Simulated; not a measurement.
# GdTa3O: one candidate of a structure search, part 4 of 4

The task: take a trial cell of GdTa3O to zero force and stress.

DFT PBE, scalar-relativistic, plane waves, PAW.

**5. Variant: preconditioner local_kerker, chi_scale 0.3**

File input.yaml:

```yaml
crystal:
  lattice:
    - [4.8621149499, 0.0, 0.0]
    - [0.0, 4.8621149499, 0.0]
    - [0.0, 0.0, 4.8621149499]
  atoms:
    - { symbol: Gd, position: [0.5, 0.5, 0.5], spin: 6.88 }
    - { symbol: Ta, position: [0.5, 0.5, 0.0], spin: -0.33 }
    - { symbol: Ta, position: [0.0, 0.5, 0.5], spin: -0.33 }
    - { symbol: Ta, position: [0.5, 0.0, 0.5], spin: -0.33 }
    - { symbol: O, position: [0.0, 0.0, 0.0] }
basis:
  ecutwfc: 420
kpoints:
  mp_grid: { grid: [8, 8, 8] }
hamiltonian:
  xc: pbe
scf:
  occupations: { method: gaussian, width: 0.1 }
  mixing: { preconditioner: local_kerker }
  initial_density: { chi_scale: 0.3 }
output:
  forces: true
  eigenvalues: true
  stress: true
magnetization:
  spin_polarized: true
```

Command:

```
> dft run input.yaml --threads 1 --pin off --max-ram 2560MiB --backend cpu --events-out ev --progress --plain --runs-dir out
```

The log of the run:

```text
Warning: RAYON_NUM_THREADS=1 ignored (pool sized by the plan → 1); use --threads N
Engine: dft, x86_64-unknown-linux-gnu
Pseudopotentials: kind: paw
Pseudopotential: Gd, paw, valence charge 18, recommended cutoff 420 eV (normal), Gd.paw
Pseudopotential: Ta, paw, valence charge 13, recommended cutoff 420 eV (normal), Ta.paw
Pseudopotential: O, paw, valence charge 6, recommended cutoff 420 eV (normal), O.paw
Functional definition: PBE
  parameter kappa = 0.804
  parameter beta = 0.06672455060314922
  exchange = pbe_x(kappa = kappa, mu = beta*pi^2/3)
  correlation = pbe_c(beta = beta)
Crystal: 5 atoms, lattice volume = 114.941 Å³
Basis set: ecut = 420 eV, 2301 PW (Γ), exchange–correlation on 72×72×72 points (8 copies of the dense FFT grid, shifted against one another)
Bands: 43, of which v1, the nominal top of the filled ones, is band 32 counted from 1 (31 counted from 0)
Symmetry: 48 space group operations
Space group: Pm-3m (ITA 221), of the structure as read, at distance tolerance 4.9e-5 Å
Magnetic group: BNS 221.92 (UNI 1594), of the structure as read, at distance tolerance 4.9e-5 Å
k-points: 35 of 512
Non-local potential: Gd, projectors of the file, l = 0: 3, l = 1: 2, l = 2: 2, l = 3: 3
Non-local potential: Ta, projectors of the file, l = 0: 3, l = 1: 2, l = 2: 2, l = 3: 1
Non-local potential: O, projectors of the file, l = 0: 2, l = 1: 2, l = 2: 1
PAW form: soft (Blöchl's): semilocal exchange-correlation on the pseudo side does not see the compensation charge
PAW one-centre angular grid: Gd, 590 points (default); XC on 64 Gauss nodes
PAW one-centre angular grid: Ta, 590 points (default); XC on 64 Gauss nodes
PAW one-centre angular grid: O, 110 points (default); XC on 64 Gauss nodes
Initial density: superposition of atomic densities (chi_scale 0.3, normalization cell, long waves kept (reshape's long-wave potential 0.13 eV rms))
Starting moments: Σ|m| = 7.87 μB on 4 of 5 sites
Initial wavefunctions: pseudopotential atomic-orbital guess
Functional: x = pbe(κ = 0.804, μ = 0.2195149727645171), c = pbe(β = 0.06672455060314922)
spin=Collinear: local-Kerker preconditioning applied to the charge; magnetization (m = ρ↑ − ρ↓) channel mixes plain (no charge-response kernel on spin).
SCF iter   1: F=—  HF=-39853.018330 eV  |F-HF|=—  |Δ(HF+E_count)|=         —  Δρ=2.78e-1 (↑2.55e-1 ↓2.78e-1)  dr2=8.30e2  dr2_m=1.20e0  M=3.884 μB ∫|m|=7.512 μB  β_m=0.30  ethr=3.10e-3  ⟨swp⟩=6.8  Hψ=14199  notcnv=0
Mixer restart at iter 1: flushing history
SCF iter   2: F=—  HF=-39694.892655 eV  |F-HF|=—  |Δ(HF+E_count)|=    1.58e2  Δρ=1.07e-1 (↑9.81e-2 ↓1.07e-1)  dr2=6.71e1  dr2_m=1.10e0  M=4.021 μB ∫|m|=7.375 μB  β_m=0.29  ethr=3.10e-3  ⟨swp⟩=10.1  Hψ=22580  notcnv=0  defer=280
SCF iter   3: F=—  HF=-39686.139276 eV  |F-HF|=—  |Δ(HF+E_count)|=    8.75e0  Δρ=6.53e-2 (↑4.78e-2 ↓6.53e-2)  dr2=4.29e1  dr2_m=3.13e-1  M=4.724 μB ∫|m|=7.429 μB  β_m=0.35  ethr=3.10e-3  ⟨swp⟩=6.9  Hψ=8297  notcnv=0  defer=289
SCF iter   4: F=—  HF=-39688.479110 eV  |F-HF|=—  |Δ(HF+E_count)|=    2.34e0  Δρ=9.18e-2 (↑8.57e-2 ↓9.18e-2)  dr2=4.24e1  dr2_m=3.87e-2  M=3.985 μB ∫|m|=7.737 μB  β_m=0.31  ethr=3.10e-3  ⟨swp⟩=7.8  Hψ=12444  notcnv=0  defer=233
SCF iter   5: F=—  HF=-39683.440033 eV  |F-HF|=—  |Δ(HF+E_count)|=    5.04e0  Δρ=6.74e-2 (↑6.10e-2 ↓6.74e-2)  dr2=2.58e1  dr2_m=3.57e-2  M=3.991 μB ∫|m|=7.817 μB  β_m=0.66  ethr=3.10e-3  ⟨swp⟩=4.1  Hψ=6039  notcnv=0  defer=265
SCF iter   6: F=—  HF=-39680.177018 eV  |F-HF|=—  |Δ(HF+E_count)|=    3.26e0  Δρ=4.69e-2 (↑3.92e-2 ↓4.69e-2)  dr2=1.25e1  dr2_m=1.17e-1  M=5.256 μB ∫|m|=7.525 μB  β_m=0.83  ethr=3.10e-3  ⟨swp⟩=6.4  Hψ=8197  notcnv=0  defer=262
SCF iter   7: F=—  HF=-39681.391364 eV  |F-HF|=—  |Δ(HF+E_count)|=    1.21e0  Δρ=6.19e-2 (↑5.52e-2 ↓6.19e-2)  dr2=2.32e1  dr2_m=1.26e-1  M=5.746 μB ∫|m|=7.377 μB  β_m=0.76  ethr=3.10e-3  ⟨swp⟩=5.1  Hψ=5969  notcnv=0  defer=218
SCF iter   8: F=—  HF=-39680.314535 eV  |F-HF|=—  |Δ(HF+E_count)|=    1.08e0  Δρ=1.96e-2 (↑1.57e-2 ↓1.96e-2)  dr2=1.73e0  dr2_m=1.31e-2  M=5.488 μB ∫|m|=7.473 μB  β_m=0.86  ethr=3.10e-3  ⟨swp⟩=4.3  Hψ=5825  notcnv=0  defer=208
SCF iter   9: F=—  HF=-39680.211876 eV  |F-HF|=—  |Δ(HF+E_count)|=   1.03e-1  Δρ=3.55e-3 (↑3.55e-3 ↓1.75e-3)  dr2=4.14e-2  dr2_m=4.82e-3  M=5.154 μB ∫|m|=7.691 μB  β_m=0.93  ethr=2.74e-3  ⟨swp⟩=2.8  Hψ=4174  notcnv=0  defer=212
SCF iter  10: F=—  HF=-39680.215256 eV  |F-HF|=—  |Δ(HF+E_count)|=   3.38e-3  Δρ=2.53e-3 (↑2.53e-3 ↓7.63e-4)  dr2=1.22e-2  dr2_m=2.14e-3  M=5.092 μB ∫|m|=7.842 μB  β_m=0.75  ethr=6.57e-5  ⟨swp⟩=3.7  Hψ=5842  notcnv=0  defer=215
SCF iter  11: F=—  HF=-39680.211274 eV  |F-HF|=—  |Δ(HF+E_count)|=         —  Δρ=3.23e-3 (↑1.06e-3 ↓3.23e-3)  dr2=9.15e-3  dr2_m=4.77e-3  M=5.103 μB ∫|m|=7.975 μB  β_m=0.75  ethr=1.94e-5  ⟨swp⟩=3.2  Hψ=6168  notcnv=0  defer=214
Mixer restart at iter 11: flushing history
SCF iter  12: F=—  HF=-39680.215258 eV  |F-HF|=—  |Δ(HF+E_count)|=   3.98e-3  Δρ=2.18e-3 (↑2.18e-3 ↓1.94e-3)  dr2=3.58e-3  dr2_m=3.97e-3  M=5.143 μB ∫|m|=8.020 μB  β_m=0.87  ethr=1.45e-5  ⟨swp⟩=3.2  Hψ=6015  notcnv=0  defer=208
SCF iter  13: F=—  HF=-39680.215591 eV  |F-HF|=—  |Δ(HF+E_count)|=   3.33e-4  Δρ=1.90e-3 (↑1.90e-3 ↓1.36e-3)  dr2=8.99e-4  dr2_m=2.66e-3  M=5.147 μB ∫|m|=8.059 μB  β_m=0.86  ethr=5.68e-6  ⟨swp⟩=3.4  Hψ=5970  notcnv=0  defer=209
SCF iter  14: F=—  HF=-39680.215553 eV  |F-HF|=—  |Δ(HF+E_count)|=   3.78e-5  Δρ=9.45e-4 (↑9.32e-4 ↓9.45e-4)  dr2=8.00e-4  dr2_m=7.41e-4  M=5.195 μB ∫|m|=8.094 μB  β_m=0.90  ethr=1.43e-6  ⟨swp⟩=3.5  Hψ=6548  notcnv=0  defer=205
SCF iter  15: F=—  HF=-39680.215360 eV  |F-HF|=—  |Δ(HF+E_count)|=   1.93e-4  Δρ=7.53e-4 (↑6.06e-4 ↓7.53e-4)  dr2=3.83e-5  dr2_m=4.79e-4  M=5.216 μB ∫|m|=8.118 μB  β_m=0.67  ethr=1.27e-6  ⟨swp⟩=2.9  Hψ=5880  notcnv=0  defer=212
SCF iter  16: F=—  HF=-39680.215507 eV  |F-HF|=—  |Δ(HF+E_count)|=   1.47e-4  Δρ=6.25e-4 (↑2.10e-4 ↓6.25e-4)  dr2=3.09e-4  dr2_m=1.71e-4  M=5.263 μB ∫|m|=8.147 μB  β_m=0.97  ethr=6.07e-8  ⟨swp⟩=4.2  Hψ=6641  notcnv=0  defer=210
SCF iter  17: F=—  HF=-39680.215650 eV  |F-HF|=—  |Δ(HF+E_count)|=   1.43e-4  Δρ=1.65e-4 (↑1.32e-4 ↓1.65e-4)  dr2=1.28e-5  dr2_m=2.05e-5  M=5.308 μB ∫|m|=8.167 μB  β_m=0.99  ethr=6.07e-8  ⟨swp⟩=3.9  Hψ=6325  notcnv=0  defer=210
SCF iter  18: F=—  HF=-39680.215327 eV  |F-HF|=—  |Δ(HF+E_count)|=   3.24e-4  Δρ=1.78e-4 (↑1.55e-4 ↓1.78e-4)  dr2=3.68e-6  dr2_m=2.84e-5  M=5.308 μB ∫|m|=8.149 μB  β_m=0.99  ethr=2.03e-8  ⟨swp⟩=3.9  Hψ=6367  notcnv=0  defer=210
SCF iter  19: F=—  HF=-39680.215335 eV  |F-HF|=—  |Δ(HF+E_count)|=   8.35e-6  Δρ=3.99e-5 (↑3.99e-5 ↓3.06e-5)  dr2=6.25e-7  dr2_m=1.19e-6  M=5.326 μB ∫|m|=8.152 μB  β_m=1.00  ethr=5.85e-9  ⟨swp⟩=4.1  Hψ=6735  notcnv=0  defer=210
SCF iter  20: F=—  HF=-39680.215336 eV  |F-HF|=—  |Δ(HF+E_count)|=   1.22e-6  Δρ=1.32e-5 (↑1.28e-5 ↓1.32e-5)  dr2=1.92e-7  dr2_m=1.46e-7  M=5.332 μB ∫|m|=8.151 μB  β_m=1.00  ethr=9.91e-10  ⟨swp⟩=3.8  Hψ=6307  notcnv=0  defer=210
SCF iter  21: F=—  HF=-39680.215336 eV  |F-HF|=—  |Δ(HF+E_count)|=   1.34e-7  Δρ=7.84e-6 (↑2.72e-6 ↓7.84e-6)  dr2=7.73e-8  dr2_m=2.82e-8  M=5.335 μB ∫|m|=8.151 μB  β_m=0.94  ethr=3.04e-10  ⟨swp⟩=3.4  Hψ=6146  notcnv=0  defer=210
SCF iter  22: F=-39680.215336 eV  HF=-39680.215336 eV  |F-HF|=6.74e-9  |Δ(HF+E_count)|=   8.44e-9  Δρ=1.77e-6 (↑3.52e-7 ↓1.77e-6)  dr2=7.40e-9  dr2_m=7.51e-10  M=5.335 μB ∫|m|=8.151 μB  ethr=1.23e-10  ⟨swp⟩=13.6  Hψ=18799  notcnv=0
SCF 1 converged in 22 iterations: F = -39680.215336 eV  dr2 = 7.40e-9
SCF converged after 22 iterations
Magnetization: 5.3353 μB (34.1676 up, 28.8324 down)
Absolute magnetization: 8.1520 μB (∫|ρ↑−ρ↓|, with the PAW one-centre terms)
Spin contamination: 1.2434 ħ² per cell (⟨S²⟩ above its minimum at these occupations)
Per-site moments (μB) at R_I (Å): [(6.268241120587736, 1.002811208416875), (-0.2537721495203379, 1.002811208416875), (-0.2537721495203412, 1.002811208416875), (-0.2537721495203373, 1.002811208416875), (0.35661231586450326, 1.4181892114428971)]
Free energy (F): -39680.215336 eV
Harris-Foulkes:  -39680.215336 eV  (|F-HF|=6.74e-9)
Internal energy: -39680.175801 eV  (E = F + TS)
E sigma→0 (E₀):  -39680.195569 eV
Entropy (-TS):   -0.039536 eV (-7.907 meV/atom)
Fermi energy:    11.644414 eV
--- Per-component energies (eV) ---
  E_band       = -610.338787
  E_kinetic    = 1680.811791
  E_local      = -5982.831520  (includes V_loc(G=0)·N_el)
  E_nonlocal   = 382.604532
  E_hartree    = 2369.346228
  E_xc         = -959.192121
  E_vxc        = -955.366291  (∫ρ·V_xc dr)
  E_paw        = -31793.921557  (= ΣΔE_a)
  E_vpaw       = -474.253258  (= ΣTr[D̂ρ^β])
  E_aug_tail   = 0.002547  (compensation charges beyond the density's cutoff)
  E_ewald      = -5376.995701
  E_smearing   = -0.039536  (= −TS)
  E_closure    = -0.000000  (closes the sum)
  Σ components = -39680.215336   (vs F -39680.215336, Δ=0.00e0)
--- Forces (eV/Å), atoms counted from 1 ---
  atom   1  Gd     0.00000000    -0.00000000     0.00000000
  atom   2  Ta     0.00000000    -0.00000000     0.00000000
  atom   3  Ta     0.00000000     0.00000000     0.00000000
  atom   4  Ta     0.00000000    -0.00000000     0.00000000
  atom   5  O     -0.00000000     0.00000000     0.00000000
  max |Σ_I F_I| component: 1.13e-28 eV/Å
--- Stress (GPa, compression-positive) ---
       -0.013850       0.000000       0.000000
        0.000000      -0.013850       0.000000
        0.000000      -0.000000      -0.013850
  P = ⅓ Tr σ = -0.0138 GPa (-0.138 kbar)
--- Band table (eV; the first three rows and the last of 70) ---
  k-point 0 ↑: bands = ["-56.8383", "-56.8219", "-56.8219", "-31.8216", "-23.6028", "-23.6028", "-23.6028", "-23.2809", "-23.2809", "-23.2809", "-23.2631", "-23.2631", "-23.2631", "-9.2138", "-9.2138", "-9.2138", "-4.7333", "7.0961", "7.9343", "7.9343", "7.9343", "8.7610", "8.7796", "8.7796", "8.7796", "8.7838", "8.7838", "8.7838", "8.8156", "8.8156", "9.6878", "9.6878", "9.6878", "10.5732", "10.5732", "11.3571", "13.0389", "13.0389", "13.0389", "14.7084", "14.7084", "14.7084", "14.8131"]
  k-point 1 ↑: bands = ["-56.8377", "-56.8224", "-56.8219", "-31.8327", "-23.5997", "-23.5997", "-23.5582", "-23.2820", "-23.2820", "-23.2811", "-23.2649", "-23.2649", "-23.2628", "-9.3438", "-9.2188", "-9.2188", "-4.7312", "7.1796", "7.9515", "8.0186", "8.0186", "8.6433", "8.7575", "8.7576", "8.7829", "8.7829", "8.7895", "8.7895", "8.8704", "9.1097", "9.6680", "9.7006", "9.7006", "10.6584", "10.7901", "11.4691", "12.9849", "13.0790", "13.0790", "14.1923", "14.1923", "14.6353", "14.7088"]
  k-point 2 ↑: bands = ["-56.8361", "-56.8238", "-56.8219", "-31.8593", "-23.5923", "-23.5923", "-23.4506", "-23.2857", "-23.2857", "-23.2815", "-23.2685", "-23.2685", "-23.2608", "-9.6504", "-9.2308", "-9.2308", "-4.7264", "7.3259", "7.9943", "8.2243", "8.2243", "8.5707", "8.7429", "8.7482", "8.7826", "8.7826", "8.8027", "8.8027", "8.9607", "9.3880", "9.7830", "9.7830", "9.8622", "10.9204", "11.2147", "11.8727", "12.8568", "13.1574", "13.1574", "13.3838", "13.3838", "13.8342", "14.0936"]
  k-point 34 ↓: bands = ["-56.9845", "-56.9845", "-56.9845", "-29.4712", "-23.5819", "-23.5819", "-23.5819", "-23.5563", "-23.5563", "-23.4441", "-23.4441", "-23.4441", "-23.0381", "-8.3071", "-8.3071", "-8.3071", "-4.1178", "9.5204", "9.5204", "9.5204", "9.5830", "9.5830", "9.5830", "10.4418", "10.5994", "10.5994", "10.5994", "12.6472", "12.6472", "12.6472", "12.9370", "12.9371", "12.9371", "13.4328", "13.4328", "13.4586", "13.4586", "13.4586", "13.8722", "13.9780", "14.2195", "14.2195", "14.2195"]
```

Wall time 54 s (1 thread of Intel Xeon Platinum 8259CL at 2.50GHz (Skylake/Cascade Lake), shared host); peak memory 0.68 GiB.

| run | ending | energy change | pressure (GPa) | gap (eV) | abs. moment (μB) | force (eV/Å) | cycles | time |
| --- | --- | --- | --- | --- | --- | --- | --- | --- |
| step 4 | converged | 0 | 0.0 | 0.00 | 8.15 | 0.00 | - | 2.2 min |
| variant | converged | 0.0 meV/atom | 0.0 | 0.00 | 8.15 | 0.00 | 22 | 54 s |

With the changed mixing and start the energy agrees within 0.5 meV/atom.

**6. Outcome**

The summary covers parts 1 to 4. Changes of volume or cell count from the first structure of part 1.

| quantity | value |
| --- | --- |
| symmetry at the end (tolerance 0.05 Å) | space group Pm-3m (No. 221) |
| conventional cell | a = 4.862 Å, b = 4.862 Å, c = 4.862 Å, α = 90.00°, β = 90.00°, γ = 90.00° |
| volume | 22.99 Å³/atom |
| energy over the elements (uncorrected; H, N, O, F and Cl as molecules) | +2.75 eV/atom |
| gap on the mesh | none (metal) |
| total moment | 5.34 μB/cell |

**Reading.** The space group Pm-3m (No. 221) is kept, and the volume per atom grows by 31.1 % from the first guess. The formation energy is positive, so the separate elements lie lower. No finished test with a distortion of lower symmetry is shown, so the end may be a saddle point. Spin-orbit coupling is left out for Gd, Ta. The open f shell has no Hubbard U here, which places its levels poorly. Other magnetic orders were not searched.
